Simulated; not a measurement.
**Pt: a one-atom displacement scan and further scans**

The task, for Pt: map the energy as atom 1 (Pt) is pushed off its site.

The COD entry's cell or inner coordinates are ideal or old and differ from later refinements, so a difference from it is no clean test against experiment.

Program: an electronic-structure code. Level of theory: DFT PBEsol, scalar-relativistic, plane waves, PAW. These are calculated values, not measurements.

3 further runs of the same task are left out: 3 set aside as unsound or not needed. Runs told in other sessions of the task aren't counted.

### Step 1. The starting structure

Symmetry: Fm-3m, No. 225, cubic system. Conventional cell: a = 3.918 Å, b = 3.918 Å, c = 3.918 Å, α = 90.00°, β = 90.00°, γ = 90.00°. Pt (site symmetry m-3m) is surrounded by 12 Pt at 2.77 Å.

Structure file:

```cif
data_structure
_symmetry_space_group_name_H-M 'P 1'
_symmetry_Int_Tables_number 1
_cell_length_a 5.5410
_cell_length_b 5.5410
_cell_length_c 5.5410
_cell_angle_alpha 60.000
_cell_angle_beta 60.000
_cell_angle_gamma 60.000
_cell_volume 120.29
loop_
_atom_site_label
_atom_site_type_symbol
_atom_site_fract_x
_atom_site_fract_y
_atom_site_fract_z
_atom_site_occupancy
Pt1 Pt 0.00000 0.00000 0.00000 1
Pt2 Pt 0.50000 0.00000 0.00000 1
Pt3 Pt 0.00000 0.50000 0.00000 1
Pt4 Pt 0.00000 0.00000 0.50000 1
Pt5 Pt 0.50000 0.50000 0.00000 1
Pt6 Pt 0.50000 0.00000 0.50000 1
Pt7 Pt 0.00000 0.50000 0.50000 1
Pt8 Pt 0.50000 0.50000 0.50000 1
```

It is built from the cell relaxed beforehand with the same method (15.04 Å³/atom).

### Step 2. Zero of the scan

Contents of input.yaml:

```yaml
crystal:
  lattice:
    - [-3.918060691, 3.918060691, 0.0]
    - [-3.918060691, 0.0, 3.918060691]
    - [0.0, 3.918060691, 3.918060691]
  atoms:
    - { symbol: Pt, position: [0.0, 0.0, 0.0] }
    - { symbol: Pt, position: [0.5, 0.0, 0.0] }
    - { symbol: Pt, position: [0.0, 0.5, 0.0] }
    - { symbol: Pt, position: [0.0, 0.0, 0.5] }
    - { symbol: Pt, position: [0.5, 0.5, 0.0] }
    - { symbol: Pt, position: [0.5, 0.0, 0.5] }
    - { symbol: Pt, position: [0.0, 0.5, 0.5] }
    - { symbol: Pt, position: [0.5, 0.5, 0.5] }
basis:
  ecutwfc: 420
kpoints:
  mp_grid: { grid: [14, 14, 14] }
hamiltonian:
  xc: pbesol
scf:
  occupations: { method: gaussian, width: 0.15 }
output:
  forces: true
  stress: true
  eigenvalues: true
```

Run with:

```bash
$ dft run input.yaml --threads 1 --pin off --max-ram 2560MiB --backend cpu --events-out ev --progress --plain --runs-dir out
```

The program printed (excerpt; [...] marks lines left out):

```text
Warning: RAYON_NUM_THREADS=1 ignored (pool sized by the plan → 1); use --threads N
[...]
Pseudopotentials: kind: paw
Pseudopotential: Pt, paw, valence charge 18, recommended cutoff 420 eV (normal), Pt.paw
Functional definition: PBEsol
[...]
Crystal: 8 atoms, lattice volume = 120.294 Å³
Basis set: ecut = 420 eV, 2397 PW (Γ), exchange–correlation on 80×80×80 points (8 copies of the dense FFT grid, shifted against one another)
Bands: 87, of which v1, the nominal top of the filled ones, is band 72 counted from 1 (71 counted from 0)
Symmetry: 384 space group operations
Space group: Fm-3m (ITA 225), of the structure as read, at distance tolerance 4.9e-5 Å
k-points: 104 of 2744
[...]
SCF iter   1: F=—  HF=-99070.650096 eV  |F-HF|=—  |Δ(HF+E_count)|=         —  Δρ=6.74e-3  dr2=4.32e-2  ethr=1.77e-3  ⟨swp⟩=5.1  Hψ=30035  notcnv=0  defer=203
[...]
SCF iter   6: F=-99070.641602 eV  HF=-99070.641602 eV  |F-HF|=6.64e-9  |Δ(HF+E_count)|=   5.32e-8  Δρ=5.12e-6  dr2=2.38e-8  ethr=6.94e-11  ⟨swp⟩=8.2  Hψ=32266  notcnv=0
[...]
SCF converged after 6 iterations
Free energy (F): -99070.641602 eV
[...]
E sigma→0 (E₀):  -99070.558103 eV
Entropy (-TS):   -0.166998 eV (-20.875 meV/atom)
Fermi energy:    23.322704 eV
[...]
--- Forces (eV/Å), atoms counted from 1 ---
  atom   1  Pt    -0.00000000    -0.00000000     0.00000000
  atom   2  Pt    -0.00000000     0.00000000     0.00000000
  atom   3  Pt     0.00000000    -0.00000000     0.00000000
  atom   4  Pt     0.00000000    -0.00000000     0.00000000
  atom   5  Pt    -0.00000000     0.00000000    -0.00000000
  atom   6  Pt    -0.00000000    -0.00000000     0.00000000
  atom   7  Pt     0.00000000    -0.00000000     0.00000000
  atom   8  Pt    -0.00000000     0.00000000     0.00000000
[...]
--- Stress (GPa, compression-positive) ---
        0.098859       0.000000       0.000000
        0.000000       0.098859       0.000000
        0.000000       0.000000       0.098859
  P = ⅓ Tr σ = 0.0989 GPa (0.989 kbar)
--- Band table (eV; the first three rows and the last of 104) ---
[...]
```

It took 69 s on 1 thread of Intel Xeon at 2.50GHz (Skylake/Cascade Lake), shared host; peak memory 0.93 GiB.

The cell is repeated 8 times, 8 atoms in all. Reference values: F = -99070.6416 eV; pressure 0.10 GPa; largest force 0.000 eV/Å; gap on the mesh none (metal).

### Step 3. The scan: a one-atom displacement scan

Atom 1 (Pt) is moved by x along the Cartesian unit vector (0.000, 0.000, 1.000); the cell and all other atoms stay fixed. Forces below are components along that vector, summed over the moved atoms. In a periodic cell its images move with it.

### Step 4. At x = -0.300 Å

input.yaml: that of step 2 with these lines changed.

```diff
@@ -6,3 +6,3 @@
   atoms:
-    - { symbol: Pt, position: [0.0, 0.0, 0.0] }
+    - { symbol: Pt, position: [0.0382842462, -0.0382842462, -0.0382842462] }
     - { symbol: Pt, position: [0.5, 0.0, 0.0] }
```

Run with:

```bash
$ dft run input.yaml --threads 1 --pin off --max-ram 2560MiB --backend cpu --events-out ev --progress --plain --runs-dir out
```

The program printed (excerpt; [...] marks lines left out):

```text
Warning: RAYON_NUM_THREADS=1 ignored (pool sized by the plan → 1); use --threads N
[...]
Pseudopotentials: kind: paw
Pseudopotential: Pt, paw, valence charge 18, recommended cutoff 420 eV (normal), Pt.paw
Functional definition: PBEsol
[...]
Crystal: 8 atoms, lattice volume = 120.294 Å³
Basis set: ecut = 420 eV, 2397 PW (Γ), exchange–correlation on 80×80×80 points (8 copies of the dense FFT grid, shifted against one another)
Bands: 87, of which v1, the nominal top of the filled ones, is band 72 counted from 1 (71 counted from 0)
Symmetry: 8 space group operations
Space group: I4mm (ITA 107), of the structure as read, at distance tolerance 4.9e-5 Å
k-points: 244 of 2744 (time reversal used)
[...]
SCF iter   1: F=—  HF=-99070.038602 eV  |F-HF|=—  |Δ(HF+E_count)|=         —  Δρ=7.25e-3  dr2=4.59e-2  ethr=1.77e-3  ⟨swp⟩=5.2  Hψ=71768  notcnv=0  defer=521
[...]
SCF iter   6: F=-99070.028636 eV  HF=-99070.028636 eV  |F-HF|=1.79e-8  |Δ(HF+E_count)|=   9.29e-8  Δρ=5.56e-6  dr2=3.85e-8  ethr=6.94e-11  ⟨swp⟩=8.7  Hψ=83908  notcnv=0
[...]
SCF converged after 6 iterations
Free energy (F): -99070.028636 eV
[...]
E sigma→0 (E₀):  -99069.943665 eV
Entropy (-TS):   -0.169941 eV (-21.243 meV/atom)
Fermi energy:    23.341020 eV
[...]
--- Forces (eV/Å), atoms counted from 1 ---
  atom   1  Pt    -0.00000000     0.00000000     4.17340705
  atom   2  Pt    -0.00000000     0.00000000     0.09053526
  atom   3  Pt     1.23607770     0.00000000    -1.05070186
  atom   4  Pt     0.00000000    -1.23607770    -1.05070186
  atom   5  Pt     0.00000000     1.23607770    -1.05070186
  atom   6  Pt    -1.23607770     0.00000000    -1.05070186
  atom   7  Pt    -0.00000000    -0.00000000     0.09053526
  atom   8  Pt    -0.00000000     0.00000000    -0.15166853
[...]
--- Stress (GPa, compression-positive) ---
        3.613624      -0.000000       0.000000
       -0.000000       3.613624       0.000000
        0.000000       0.000000       3.648522
  P = ⅓ Tr σ = 3.6253 GPa (36.253 kbar)
--- Band table (eV; the first three rows and the last of 244) ---
[...]
```

Wall time 4 min (1 thread of Intel Xeon at 2.50GHz (Skylake/Cascade Lake), shared host); peak memory 1.7 GiB.

### Step 5. Point x = 0.240 Å

input.yaml: that of step 4 with these lines changed.

```diff
@@ -6,3 +6,3 @@
   atoms:
-    - { symbol: Pt, position: [0.0382842462, -0.0382842462, -0.0382842462] }
+    - { symbol: Pt, position: [-0.0306273969, 0.0306273969, 0.0306273969] }
     - { symbol: Pt, position: [0.5, 0.0, 0.0] }
```

Run with:

```bash
$ dft run input.yaml --threads 1 --pin off --max-ram 2560MiB --backend cpu --events-out ev --progress --plain --runs-dir out
```

The program printed (excerpt; [...] marks lines left out):

```text
Warning: RAYON_NUM_THREADS=1 ignored (pool sized by the plan → 1); use --threads N
[...]
Pseudopotentials: kind: paw
Pseudopotential: Pt, paw, valence charge 18, recommended cutoff 420 eV (normal), Pt.paw
Functional definition: PBEsol
[...]
Crystal: 8 atoms, lattice volume = 120.294 Å³
Basis set: ecut = 420 eV, 2397 PW (Γ), exchange–correlation on 80×80×80 points (8 copies of the dense FFT grid, shifted against one another)
Bands: 87, of which v1, the nominal top of the filled ones, is band 72 counted from 1 (71 counted from 0)
Symmetry: 8 space group operations
Space group: I4mm (ITA 107), of the structure as read, at distance tolerance 4.9e-5 Å
k-points: 244 of 2744 (time reversal used)
[...]
SCF iter   1: F=—  HF=-99070.262170 eV  |F-HF|=—  |Δ(HF+E_count)|=         —  Δρ=7.03e-3  dr2=4.46e-2  ethr=1.77e-3  ⟨swp⟩=5.2  Hψ=71664  notcnv=0  defer=513
[...]
SCF iter   6: F=-99070.252517 eV  HF=-99070.252517 eV  |F-HF|=1.23e-8  |Δ(HF+E_count)|=   6.90e-8  Δρ=5.19e-6  dr2=3.02e-8  ethr=6.94e-11  ⟨swp⟩=8.6  Hψ=82487  notcnv=0
[...]
SCF converged after 6 iterations
Free energy (F): -99070.252517 eV
[...]
E sigma→0 (E₀):  -99070.167982 eV
Entropy (-TS):   -0.169070 eV (-21.134 meV/atom)
Fermi energy:    23.334288 eV
[...]
--- Forces (eV/Å), atoms counted from 1 ---
  atom   1  Pt     0.00000000     0.00000000    -3.29339619
  atom   2  Pt     0.00000000    -0.00000000    -0.07309508
  atom   3  Pt    -0.94433229     0.00000000     0.82977234
  atom   4  Pt    -0.00000000     0.94433229     0.82977234
  atom   5  Pt    -0.00000000    -0.94433229     0.82977234
  atom   6  Pt     0.94433229    -0.00000000     0.82977234
  atom   7  Pt     0.00000000     0.00000000    -0.07309508
  atom   8  Pt    -0.00000000     0.00000000     0.12049566
[...]
--- Stress (GPa, compression-positive) ---
        2.321244       0.000000       0.000000
        0.000000       2.321244       0.000000
        0.000000       0.000000       2.414597
  P = ⅓ Tr σ = 2.3524 GPa (23.524 kbar)
--- Band table (eV; the first three rows and the last of 244) ---
[...]
```

It took 4 min on 1 thread of Intel Xeon at 2.50GHz (Skylake/Cascade Lake), shared host; peak memory 1.7 GiB.

### Step 6. x = -0.180 Å

input.yaml: that of step 5 with these lines changed.

```diff
@@ -6,3 +6,3 @@
   atoms:
-    - { symbol: Pt, position: [-0.0306273969, 0.0306273969, 0.0306273969] }
+    - { symbol: Pt, position: [0.0229705477, -0.0229705477, -0.0229705477] }
     - { symbol: Pt, position: [0.5, 0.0, 0.0] }
```

Run with:

```bash
$ dft run input.yaml --threads 1 --pin off --max-ram 2560MiB --backend cpu --events-out ev --progress --plain --runs-dir out
```

The program printed (excerpt; [...] marks lines left out):

```text
Warning: RAYON_NUM_THREADS=1 ignored (pool sized by the plan → 1); use --threads N
[...]
Pseudopotentials: kind: paw
Pseudopotential: Pt, paw, valence charge 18, recommended cutoff 420 eV (normal), Pt.paw
Functional definition: PBEsol
[...]
Crystal: 8 atoms, lattice volume = 120.294 Å³
Basis set: ecut = 420 eV, 2397 PW (Γ), exchange–correlation on 80×80×80 points (8 copies of the dense FFT grid, shifted against one another)
Bands: 87, of which v1, the nominal top of the filled ones, is band 72 counted from 1 (71 counted from 0)
Symmetry: 8 space group operations
Space group: I4mm (ITA 107), of the structure as read, at distance tolerance 4.9e-5 Å
k-points: 244 of 2744 (time reversal used)
[...]
SCF iter   1: F=—  HF=-99070.433573 eV  |F-HF|=—  |Δ(HF+E_count)|=         —  Δρ=6.88e-3  dr2=4.38e-2  ethr=1.77e-3  ⟨swp⟩=5.2  Hψ=71278  notcnv=0  defer=509
[...]
SCF iter   6: F=-99070.424337 eV  HF=-99070.424337 eV  |F-HF|=9.02e-9  |Δ(HF+E_count)|=   5.52e-8  Δρ=5.03e-6  dr2=2.57e-8  ethr=6.94e-11  ⟨swp⟩=8.5  Hψ=80459  notcnv=0
[...]
SCF converged after 6 iterations
Free energy (F): -99070.424337 eV
[...]
E sigma→0 (E₀):  -99070.340288 eV
Entropy (-TS):   -0.168097 eV (-21.012 meV/atom)
Fermi energy:    23.329148 eV
[...]
--- Forces (eV/Å), atoms counted from 1 ---
  atom   1  Pt    -0.00000000     0.00000000     2.43814798
  atom   2  Pt    -0.00000000     0.00000000     0.05606702
  atom   3  Pt     0.68181531     0.00000000    -0.61502035
  atom   4  Pt     0.00000000    -0.68181531    -0.61502035
  atom   5  Pt     0.00000000     0.68181531    -0.61502035
  atom   6  Pt    -0.68181531    -0.00000000    -0.61502035
  atom   7  Pt    -0.00000000    -0.00000000     0.05606702
  atom   8  Pt     0.00000000     0.00000000    -0.09019980
[...]
--- Stress (GPa, compression-positive) ---
        1.335070       0.000000       0.000000
        0.000000       1.335070       0.000000
        0.000000       0.000000       1.421687
  P = ⅓ Tr σ = 1.3639 GPa (13.639 kbar)
--- Band table (eV; the first three rows and the last of 244) ---
[...]
```

It took 4.1 min on 1 thread of Intel Xeon at 2.50GHz (Skylake/Cascade Lake), shared host; peak memory 1.7 GiB.

(Part 1 of 2 ends here.)
